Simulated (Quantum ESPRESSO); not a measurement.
## TaCuN2 under changes of volume

One of the cells (12.377 Å³/atom); the others are scaled copies at fixed shape and fractional positions:

```
CELL_PARAMETERS angstrom
1.56800 0.90529 5.81267
-1.56800 0.90529 5.81267
0.00000 -1.81057 5.81267
ATOMIC_POSITIONS crystal
Ta 0.50000 0.50000 0.50000
Cu 0.00000 0.00000 0.00000
N 0.88100 0.88100 0.88100
N 0.11900 0.11900 0.11900
```

* Program: Quantum ESPRESSO 7.5
* Functional: PBEsol
* Potentials or basis: GBRV 1.5 PBEsol
* Cutoff: 762 eV
* Density cutoff: 6095 eV
* k mesh: 10 × 10 × 10
* Occupations: fermi-dirac, width 0.05 eV
* Spin: no spin polarisation

```tsv
volume (Å³/atom)	energy over the lowest point (meV/atom)	pressure (GPa)	gap on the mesh (eV)
11.634	175.76	37.2	0.94
11.881	123.47	30.1	0.95
12.129	81.58	23.7	0.95
12.377	?	?	?
12.624	25.23	12.6	0.96
12.872	9.09	7.9	0.96
13.119	0.00	3.5	0.96
```

**Question.** What does the run at 12.377 Å³/atom give?

**Answer.** Energy over the lowest point 49.13 meV/atom; pressure 17.9 GPa; gap on the mesh 0.95 eV.

Worked out: A Birch-Murnaghan fit of order 3 (a polynomial in V^(-2/3)) to the other rows has its minimum at 13.36 Å³/atom, just outside them, with B0 = V·E''(V) = 202 GPa and B' = 4.3 at fixed shape and positions, which overstates the stiffness. It gives 49.06 meV/atom at 12.377 Å³/atom, against the run's 49.13, and -dE/dV = 18.1 GPa, against 17.9. 

Energies are extrapolated to zero smearing.

Caveats: spin-orbit coupling is left out, which moves the levels of the heavy elements.

A mesh can miss the band edges.

Time and hardware: 7 timed runs behind this (PBEsol single point; inputs of 4 atoms) needed 4.1 to 4.8 min of wall time each (median 4.5 min), on 2 MPI ranks of Arm Neoverse V2. Launch command: `OMP_NUM_THREADS=1 mpirun -n 2 pw.x -nk 2 -in pw.in > pw.out`. The hosts were shared, so the times are rough.
